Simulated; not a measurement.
# Sb: substituted relatives, part 2 of 3

What happens to the structure of Sb under Sb → As; Sb → N? Each swap replaces an element on all its sites; cell and atoms are relaxed again.

DFT r2SCAN, scalar-relativistic, plane waves, PAW. The steps go on from the part before.

## 7. Probe: one point at the start (N)

File input.yaml:

```yaml
crystal:
  lattice:
    - [2.0116546585, 0.0, 0.0]
    - [0.0, 2.0116546585, 0.0]
    - [0.0, 0.0, 2.0116546585]
  atoms:
    - { symbol: "N", position: [0.0, 0.0, 0.0] }
basis:
  ecutwfc: 500
kpoints:
  mp_grid: { grid: [8, 8, 8] }
hamiltonian:
  xc: r2scan
scf:
  occupations: { method: gaussian, width: 0.1 }
output:
  forces: true
  stress: true
  eigenvalues: true
```

Launch:

```
$ dft run input.yaml --threads 1 --pin off --max-ram 2560MiB --backend cpu --events-out ev --progress --plain --runs-dir out
```

Standard output, shortened:

```text
Warning: RAYON_NUM_THREADS=1 ignored (pool sized by the plan → 1); use --threads N
[...]
Pseudopotentials: kind: paw
Pseudopotential: N, paw, valence charge 5, recommended cutoff 500 eV (meta_gga), N.paw
Functional definition: r2SCAN
[...]
Crystal: 1 atoms, lattice volume = 8.141 Å³
Basis set: ecut = 500 eV, 203 PW (Γ), exchange–correlation on 60×60×60 points (64 copies of the dense FFT grid, shifted against one another)
[...]
Entropy (-TS):   -0.005287 eV (-5.287 meV/atom)
Fermi energy:    6.714258 eV
[...]
--- Forces (eV/Å), atoms counted from 1 ---
  atom   1  N      0.00000000     0.00000000    -0.00000000
[...]
--- Stress (GPa, compression-positive) ---
      -34.037213       0.000000       0.000000
        0.000000     -34.037213       0.000000
        0.000000       0.000000     -34.037213
  P = ⅓ Tr σ = -34.0372 GPa (-340.372 kbar)
--- Band table (eV; the first three rows and the last of 35) ---
  k-point 0: bands = ["-13.8082", "10.3799", "10.3799", "10.3799", "26.3911", "31.9480", "31.9480"]
[...]
```

Wall time 0.31 s (1 thread of AMD EPYC 9R45 (Zen 5), shared host); peak memory 0.31 GiB.

From the probe: pressure -34.0 GPa, largest force 0.00 eV/Å, gap on this mesh none (metal). With stress or forces this large, a rough relaxation on a coarse mesh goes ahead of the careful one.

## 8. Coarse relaxation (N)

input.yaml: that of step 7 with these lines changed.

```diff
@@ -10,3 +10,3 @@
 kpoints:
-  mp_grid: { grid: [8, 8, 8] }
+  mp_grid: { grid: [10, 10, 10] }
 hamiltonian:
@@ -19 +19,6 @@
   eigenvalues: true
+relax:
+  adjacent_minimum: "off"
+  f_tol: 0.05
+  max_steps: 60
+  cell: { stress_tol: 0.5 }
```

Launch:

```
$ dft run input.yaml --threads 1 --pin off --max-ram 2560MiB --backend cpu --events-out ev --progress --plain --runs-dir out
```

Standard output:

```text
Warning: RAYON_NUM_THREADS=1 ignored (pool sized by the plan → 1); use --threads N
[... 9 set-up lines as earlier in the session ...]
Crystal: 1 atoms, lattice volume = 8.141 Å³
Basis set: ecut = 500 eV, 203 PW (Γ), exchange–correlation on 60×60×60 points (64 copies of the dense FFT grid, shifted against one another)
Bands: 7, of which v1, the nominal top of the filled ones, is band 3 counted from 1 (2 counted from 0)
[... 1 set-up line as earlier in the session ...]
Space group: Pm-3m (ITA 221), of the structure as read, at distance tolerance 2.0e-5 Å
k-points: 56 of 1000
Non-local potential: N, projectors of the file, l = 0: 2, l = 1: 2, l = 2: 1
[... 1 set-up line as earlier in the session ...]
PAW frozen core: N, regenerated for the run's functional (the file was generated under x = pbe(κ = 0.804, μ = 0.2195149727645171), c = pbe(β = 0.06672455060314922))
PAW one-centre angular grid: N, 302 points (default); XC on 160 Gauss nodes
[... 3 set-up lines as earlier in the session ...]
SCF iter   1: F=—  HF=-381.118643 eV  |F-HF|=—  |Δ(HF+E_count)|=         —  Δρ=1.31e-2  dr2=5.40e-3  dr2_τ=4.62e-3  ethr=1.77e-3  ⟨swp⟩=5.3  Hψ=3018  notcnv=0
preconditioner: auto → none  [insulator: Δε(μ)=0.306 eV  Ē_g=25.769 eV  σ=0.100 eV  W_gap=0.97  n_scr=0 (ndim 8)  ℏωp=29.1 eV  f_vac=0.000  D(μ)=0.02/eV (n_scr^D=0)  ε∞_Penn≈2.3]
SCF iter   2: F=—  HF=-381.125827 eV  |F-HF|=—  |Δ(HF+E_count)|=   7.18e-3  Δρ=4.70e-3  dr2=5.08e-4  dr2_τ=6.70e-5  ethr=1.08e-4  ⟨swp⟩=2.1  Hψ=1052  notcnv=0  defer=29
SCF iter   3: F=—  HF=-381.125792 eV  |F-HF|=—  |Δ(HF+E_count)|=   3.52e-5  Δρ=8.23e-4  dr2=1.35e-5  dr2_τ=2.49e-6  ethr=1.02e-5  ⟨swp⟩=1.8  Hψ=444  notcnv=0  defer=29
SCF iter   4: F=—  HF=-381.125802 eV  |F-HF|=—  |Δ(HF+E_count)|=   1.04e-5  Δρ=5.54e-5  dr2=1.75e-7  dr2_τ=2.36e-8  ethr=2.69e-7  ⟨swp⟩=2.0  Hψ=501  notcnv=0  defer=29
iter 5 did not close the SCF: its close was put off for the readings that it lacked (scf_convergence_deferred on its scf_iter line)
SCF iter   5: F=-381.125802 eV  HF=-381.125802 eV  |F-HF|=2.99e-9  |Δ(HF+E_count)|=   1.12e-7  Δρ=5.97e-6  dr2=9.56e-10  dr2_τ=3.48e-10  ethr=3.50e-9  ⟨swp⟩=2.4  Hψ=500  notcnv=0  defer=29
SCF iter   6: F=-381.125802 eV  HF=-381.125802 eV  |F-HF|=1.35e-11  |Δ(HF+E_count)|=   3.23e-9  Δρ=4.40e-7  dr2=6.72e-12  dr2_τ=2.11e-12  ethr=1.91e-11  ⟨swp⟩=2.3  Hψ=1375  notcnv=0
SCF 1 converged in 6 iterations: F = -381.125802 eV  dr2 = 6.72e-12
relax step   1: F+E_penalty+E_count = -381.12580236 eV  Δ(F+E_penalty+E_count) = +0.000e0 eV  max|allowed force component| = 0.000e0 eV/Å  Δτ_max = 0.0000 Å  P = -37.780 GPa  Ω = 8.141 Å³  (6 SCF iters, dr2 threshold 1.00e-7 eV, accepted)
Crystal: 1 atoms, lattice volume = 7.000 Å³
Basis set: ecut = 500 eV, 179 PW (Γ), exchange–correlation on 60×60×60 points (64 copies of the dense FFT grid, shifted against one another)
[... 2 set-up lines as earlier in the session ...]
iter 1 solved again at ethr=1.23e-4 eV; its pass at ethr=3.10e-3 eV (dr2=6.14e-3 eV) is discarded
SCF iter   1: F=—  HF=-381.276805 eV  |F-HF|=—  |Δ(HF+E_count)|=         —  Δρ=1.08e-2  dr2=6.25e-3  dr2_τ=5.38e-2  ethr=1.23e-4  ⟨swp⟩=1.0  Hψ=3974  notcnv=0
preconditioner: auto → none  [insulator: Δε(μ)=0.590 eV  Ē_g=27.998 eV  σ=0.100 eV  W_gap=0.50  n_scr=0 (ndim 8)  ℏωp=31.4 eV  f_vac=0.000  D(μ)=0.18/eV (n_scr^D=0)  ε∞_Penn≈2.3]
SCF iter   2: F=—  HF=-381.346536 eV  |F-HF|=—  |Δ(HF+E_count)|=   6.97e-2  Δρ=5.52e-3  dr2=1.51e-3  dr2_τ=9.19e-5  ethr=1.23e-4  ⟨swp⟩=2.2  Hψ=793  notcnv=0
SCF iter   3: F=—  HF=-381.346973 eV  |F-HF|=—  |Δ(HF+E_count)|=   4.37e-4  Δρ=5.51e-4  dr2=1.15e-5  dr2_τ=1.68e-6  ethr=3.02e-5  ⟨swp⟩=2.7  Hψ=567  notcnv=0
SCF iter   4: F=—  HF=-381.346981 eV  |F-HF|=—  |Δ(HF+E_count)|=   7.71e-6  Δρ=1.39e-4  dr2=6.04e-7  dr2_τ=1.04e-7  ethr=2.30e-7  ⟨swp⟩=2.2  Hψ=525  notcnv=0
SCF iter   5: F=-381.346981 eV  HF=-381.346981 eV  |F-HF|=1.43e-9  |Δ(HF+E_count)|=   4.81e-7  Δρ=8.49e-6  dr2=2.15e-9  dr2_τ=2.35e-10  ethr=2.00e-9  ⟨swp⟩=5.2  Hψ=1940  notcnv=0
SCF 2 converged in 5 iterations: F = -381.346981 eV  dr2 = 2.15e-9
relax step   2: F+E_penalty+E_count = -381.34698132 eV  Δ(F+E_penalty+E_count) = -2.212e-1 eV  max|allowed force component| = 0.000e0 eV/Å  Δτ_max = 0.0000 Å  P = -21.579 GPa  Ω = 7.000 Å³  energy of the carried Pulay correction = +9.722e-4 eV  (5 SCF iters, dr2 threshold 1.00e-7 eV, accepted)
Crystal: 1 atoms, lattice volume = 5.978 Å³
Basis set: ecut = 500 eV, 147 PW (Γ), exchange–correlation on 60×60×60 points (64 copies of the dense FFT grid, shifted against one another)
iter 1 solved again at ethr=2.34e-4 eV; its pass at ethr=3.10e-3 eV (dr2=1.17e-2 eV) is discarded
SCF iter   1: F=—  HF=-381.297751 eV  |F-HF|=—  |Δ(HF+E_count)|=         —  Δρ=1.68e-2  dr2=1.19e-2  dr2_τ=7.51e-2  ethr=2.34e-4  ⟨swp⟩=1.0  Hψ=3992  notcnv=0
preconditioner: auto → none  [insulator: Δε(μ)=0.671 eV  Ē_g=30.535 eV  σ=0.100 eV  W_gap=0.50  n_scr=0 (ndim 8)  ℏωp=34.0 eV  f_vac=0.000  D(μ)=0.18/eV (n_scr^D=0)  ε∞_Penn≈2.2]
SCF iter   2: F=—  HF=-381.380407 eV  |F-HF|=—  |Δ(HF+E_count)|=   8.27e-2  Δρ=7.98e-3  dr2=2.56e-3  dr2_τ=1.69e-4  ethr=2.34e-4  ⟨swp⟩=2.1  Hψ=790  notcnv=0
SCF iter   3: F=—  HF=-381.380893 eV  |F-HF|=—  |Δ(HF+E_count)|=   4.87e-4  Δρ=7.78e-4  dr2=1.42e-5  dr2_τ=1.73e-6  ethr=5.11e-5  ⟨swp⟩=2.9  Hψ=641  notcnv=0
SCF iter   4: F=—  HF=-381.380896 eV  |F-HF|=—  |Δ(HF+E_count)|=   3.04e-6  Δρ=2.03e-4  dr2=1.03e-6  dr2_τ=1.62e-7  ethr=2.85e-7  ⟨swp⟩=2.2  Hψ=516  notcnv=0
SCF iter   5: F=-381.380897 eV  HF=-381.380897 eV  |F-HF|=1.79e-9  |Δ(HF+E_count)|=   7.37e-7  Δρ=8.99e-6  dr2=2.45e-9  dr2_τ=4.35e-10  ethr=2.00e-9  ⟨swp⟩=5.2  Hψ=1955  notcnv=0
SCF 3 converged in 5 iterations: F = -381.380897 eV  dr2 = 2.45e-9
relax step   3: F+E_penalty+E_count = -381.38089690 eV  Δ(F+E_penalty+E_count) = -3.392e-2 eV  max|allowed force component| = 0.000e0 eV/Å  Δτ_max = 0.0000 Å  P = +16.573 GPa  Ω = 5.978 Å³  energy of the carried Pulay correction = +1.978e-3 eV  (5 SCF iters, dr2 threshold 1.00e-7 eV, accepted)
Crystal: 1 atoms, lattice volume = 6.383 Å³
Basis set: ecut = 500 eV, 171 PW (Γ), exchange–correlation on 60×60×60 points (64 copies of the dense FFT grid, shifted against one another)
iter 1 solved again at ethr=5.44e-5 eV; its pass at ethr=3.10e-3 eV (dr2=2.72e-3 eV) is discarded
SCF iter   1: F=—  HF=-381.379567 eV  |F-HF|=—  |Δ(HF+E_count)|=         —  Δρ=7.43e-3  dr2=2.63e-3  dr2_τ=1.54e-2  ethr=5.44e-5  ⟨swp⟩=1.0  Hψ=3722  notcnv=0
preconditioner: auto → none  [metal: Δε(μ)=0.000 eV  Ē_g=29.263 eV  σ=0.100 eV  W_gap=0.00  n_scr=0 (ndim 8)  ℏωp=32.9 eV  f_vac=0.000  D(μ)=0.18/eV (n_scr^D=0)]
SCF iter   2: F=—  HF=-381.396955 eV  |F-HF|=—  |Δ(HF+E_count)|=   1.74e-2  Δρ=3.75e-3  dr2=6.50e-4  dr2_τ=3.55e-5  ethr=5.26e-5  ⟨swp⟩=2.1  Hψ=784  notcnv=0
SCF iter   3: F=—  HF=-381.397003 eV  |F-HF|=—  |Δ(HF+E_count)|=   4.84e-5  Δρ=8.16e-4  dr2=2.42e-5  dr2_τ=1.30e-6  ethr=1.30e-5  ⟨swp⟩=2.3  Hψ=531  notcnv=0
SCF iter   4: F=—  HF=-381.396995 eV  |F-HF|=—  |Δ(HF+E_count)|=   8.29e-6  Δρ=2.07e-4  dr2=1.88e-6  dr2_τ=2.17e-7  ethr=4.85e-7  ⟨swp⟩=2.3  Hψ=527  notcnv=0
SCF iter   5: F=—  HF=-381.396995 eV  |F-HF|=—  |Δ(HF+E_count)|=   2.31e-8  Δρ=6.59e-5  dr2=1.84e-7  dr2_τ=1.23e-8  ethr=3.76e-8  ⟨swp⟩=1.6  Hψ=473  notcnv=0
SCF iter   6: F=-381.396995 eV  HF=-381.396995 eV  |F-HF|=5.49e-10  |Δ(HF+E_count)|=   9.87e-9  Δρ=1.17e-5  dr2=5.63e-9  dr2_τ=3.87e-10  ethr=2.00e-9  ⟨swp⟩=5.0  Hψ=1911  notcnv=0
SCF 4 converged in 6 iterations: F = -381.396995 eV  dr2 = 5.63e-9
relax step   4: F+E_penalty+E_count = -381.39699499 eV  Δ(F+E_penalty+E_count) = -1.610e-2 eV  max|allowed force component| = 0.000e0 eV/Å  Δτ_max = 0.0000 Å  P = -2.450 GPa  Ω = 6.383 Å³  energy of the carried Pulay correction = +1.563e-3 eV  (6 SCF iters, dr2 threshold 1.00e-7 eV, accepted)
Crystal: 1 atoms, lattice volume = 6.323 Å³
iter 1 solved again at ethr=9.36e-7 eV; its pass at ethr=3.10e-3 eV (dr2=4.68e-5 eV) is discarded
SCF iter   1: F=—  HF=-381.397163 eV  |F-HF|=—  |Δ(HF+E_count)|=         —  Δρ=1.00e-3  dr2=4.67e-5  dr2_τ=2.96e-4  ethr=9.36e-7  ⟨swp⟩=1.8  Hψ=3510  notcnv=0
preconditioner: auto → none  [metal: Δε(μ)=0.000 eV  Ē_g=29.508 eV  σ=0.100 eV  W_gap=0.00  n_scr=0 (ndim 8)  ℏωp=33.0 eV  f_vac=0.000  D(μ)=0.18/eV (n_scr^D=0)]
SCF iter   2: F=—  HF=-381.397520 eV  |F-HF|=—  |Δ(HF+E_count)|=   3.57e-4  Δρ=5.06e-4  dr2=1.16e-5  dr2_τ=6.48e-7  ethr=9.33e-7  ⟨swp⟩=2.0  Hψ=533  notcnv=0
SCF iter   3: F=—  HF=-381.397521 eV  |F-HF|=—  |Δ(HF+E_count)|=   1.25e-6  Δρ=9.36e-5  dr2=3.27e-7  dr2_τ=1.45e-8  ethr=2.31e-7  ⟨swp⟩=2.3  Hψ=531  notcnv=0
SCF iter   4: F=-381.397521 eV  HF=-381.397521 eV  |F-HF|=1.65e-9  |Δ(HF+E_count)|=   6.57e-8  Δρ=1.89e-5  dr2=1.48e-8  dr2_τ=1.88e-9  ethr=2.00e-9  ⟨swp⟩=5.0  Hψ=1937  notcnv=0
SCF 5 converged in 4 iterations: F = -381.397521 eV  dr2 = 1.48e-8
relax step   5: F+E_penalty+E_count = -381.39752084 eV  Δ(F+E_penalty+E_count) = -5.259e-4 eV  max|allowed force component| = 0.000e0 eV/Å  Δτ_max = 0.0000 Å  P = -0.008 GPa  Ω = 6.323 Å³  energy of the carried Pulay correction = +1.623e-3 eV  (4 SCF iters, dr2 threshold 1.00e-7 eV, accepted)
[... 1 set-up line as earlier in the session ...]
iter 1 solved again at ethr=5.74e-7 eV; its pass at ethr=3.10e-3 eV (dr2=2.87e-5 eV) is discarded
SCF iter   1: F=—  HF=-381.395881 eV  |F-HF|=—  |Δ(HF+E_count)|=         —  Δρ=9.04e-4  dr2=4.47e-6  dr2_τ=2.16e-5  ethr=5.74e-7  ⟨swp⟩=2.1  Hψ=3979  notcnv=0
preconditioner: auto → none  [metal: Δε(μ)=0.000 eV  Ē_g=29.498 eV  σ=0.100 eV  W_gap=0.00  n_scr=0 (ndim 8)  ℏωp=33.0 eV  f_vac=0.000  D(μ)=0.18/eV (n_scr^D=0)]
SCF iter   2: F=—  HF=-381.395895 eV  |F-HF|=—  |Δ(HF+E_count)|=   1.39e-5  Δρ=4.50e-4  dr2=1.08e-6  dr2_τ=1.35e-6  ethr=8.95e-8  ⟨swp⟩=2.0  Hψ=528  notcnv=0
SCF iter   3: F=—  HF=-381.395899 eV  |F-HF|=—  |Δ(HF+E_count)|=   3.29e-6  Δρ=2.55e-5  dr2=1.12e-8  dr2_τ=6.05e-9  ethr=2.17e-8  ⟨swp⟩=2.9  Hψ=533  notcnv=0
SCF iter   4: F=-381.395899 eV  HF=-381.395899 eV  |F-HF|=1.36e-9  |Δ(HF+E_count)|=   1.59e-8  Δρ=5.72e-6  dr2=7.27e-10  dr2_τ=2.04e-10  ethr=2.00e-11  ⟨swp⟩=4.0  Hψ=982  notcnv=0
SCF 6 converged in 4 iterations: F = -381.395899 eV  dr2 = 7.27e-10
relax step   6: F+E_penalty+E_count = -381.39589869 eV  Δ(F+E_penalty+E_count) = +1.622e-3 eV  max|allowed force component| = 0.000e0 eV/Å  Δτ_max = 0.0000 Å  P = -0.021 GPa  Ω = 6.323 Å³  stress off target by 2.10e-2 GPa  SCF on the basis re-selected at this cell (its energy is not comparable with the rows above)  (4 SCF iters)
basis re-selected at this cell: Δ(F+E_penalty+E_count) = +1.622e-3 eV, ΔP = -0.013 GPa vs the last step (what re-selecting the basis moved, of the pressure what is left beyond the Pulay correction that the steps carried, after the strain that the cell walked since its last selection, with what the two solves' SCF thresholds leave and, on support functions, any second-order correction that the steps lacked; it is no measure of the basis error at this ecutwfc). This SCF's stress stands 2.10e-2 GPa from its target on what of the cell is left free (relax.cell.stress_tol is 5.00e-1 GPa) and its largest allowed force component is 0.00e0 eV/Å (relax.f_tol is 5.00e-2 eV/Å): within both
SCF converged after 4 iterations
Free energy (F): -381.395899 eV
Harris-Foulkes:  -381.395899 eV  (|F-HF|=1.36e-9)
Internal energy: -381.394996 eV  (E = F + TS)
E sigma→0 (E₀):  -381.395447 eV
Entropy (-TS):   -0.000903 eV (-0.903 meV/atom)
Fermi energy:    11.216248 eV
--- Per-component energies (eV) ---
  E_band       = 9.277355
  E_kinetic    = 123.760188
  E_local      = -114.924281  (includes V_loc(G=0)·N_el)
  E_nonlocal   = 46.359882
  E_hartree    = 24.469644
  E_xc         = -57.958566
  E_vxc        = -82.800678  (∫ρ·V_xc dr)
  E_paw        = -126.886351  (= ΣΔE_a)
  E_vpaw       = -17.078629  (= ΣTr[D̂ρ^β])
  E_aug_tail   = 0.000010  (compensation charges beyond the density's cutoff)
  E_vtau       = 5.021791  (kinetic-family band-sum trace: ∫τ·v_τ [+ j·A + Jᵃ·Aᵃ] dr)
  E_ewald      = -276.185958
  E_core_change = -0.029565  (= ΣΔE_core)
  E_smearing   = -0.000903  (= −TS)
  E_closure    = 0.000000  (closes the sum)
  Σ components = -381.395899   (vs F -381.395899, Δ=0.00e0)
--- Forces (eV/Å), atoms counted from 1 ---
  atom   1  N      0.00000000    -0.00000000     0.00000000
  max |Σ_I F_I| component: 2.57e-34 eV/Å
--- Stress (GPa, compression-positive) ---
       -0.020992       0.000000       0.000000
        0.000000      -0.020992       0.000000
        0.000000       0.000000      -0.020992
  P = ⅓ Tr σ = -0.0210 GPa (-0.210 kbar)
--- Band table (eV; the first three rows and the last of 56) ---
  k-point 0: bands = ["-12.9174", "15.7944", "15.7944", "15.7944", "35.4476", "38.2003", "38.2003"]
  k-point 1: bands = ["-12.5583", "14.0097", "15.9722", "15.9722", "35.7039", "38.6058", "39.9269"]
  k-point 2: bands = ["-11.4946", "10.0431", "16.4566", "16.4566", "36.2314", "39.7996", "43.3842"]
  k-point 55: bands = ["6.6558", "7.6994", "7.6994", "7.6994", "30.9908", "30.9908", "30.9908"]
--- Relaxed structure (5 steps of the walk, 5 accepted, 1 SCFs on fresh bases) ---
  F+E_penalty+E_count = -381.39589869 eV   max|allowed force component| = 0.000e0 eV/Å   (the final SCF, on the basis selected at the relaxed cell)
  cell:  # Å, volume = 6.3226 Å³
    - [1.8491199795396707, -8.50619058771029e-34, -1.5567933717130158e-33]
    - [-8.50619058771029e-34, 1.8491199795396709, 0.0]
    - [-1.5567933717130158e-33, 0.0, 1.8491199795396707]
  atoms:
    - { symbol: N, position: [0.0, 0.0, 0.0] }
```

Run time: 1.9 s. Hardware: 1 thread of AMD EPYC 9R45 (Zen 5), shared host; peak memory 0.33 GiB.

Relaxation path:

| step | E - E(step 1) (eV/cell) | largest force component (eV/Å) | pressure (GPa) | volume (Å³) |
| --- | --- | --- | --- | --- |
| 1 | 0.0000 | 0.0000 | -37.78 | 8.14 |
| 2 | -0.2212 | 0.0000 | -21.58 | 7.00 |
| 3 | -0.2551 | 0.0000 | 16.57 | 5.98 |
| 4 | -0.2712 | 0.0000 | -2.45 | 6.38 |
| 5 | -0.2717 | 0.0000 | -0.01 | 6.32 |
| 6 | -0.2701 | 0.0000 | -0.02 | 6.32 |

Step 1 is the start. Step 6 repeats the geometry before it on a plane-wave basis chosen anew for that cell, so its energy need not be comparable with the rows above.

|  | before | after | change |
| --- | --- | --- | --- |
| a (Å) | 2.012 | 1.849 | -8.1 % |
| b (Å) | 2.012 | 1.849 | -8.1 % |
| c (Å) | 2.012 | 1.849 | -8.1 % |
| volume (Å³/atom) | 8.14 | 6.32 | -22.3 % |
| shortest distance (Å) | 2.012 | 1.849 | -8.1 % |
| space group (0.01 Å) | Pm-3m | Pm-3m | same |

Forces and stress were held to the start's 48 operations: a distortion of lower symmetry was not tested.

[end of part 2 of 3]
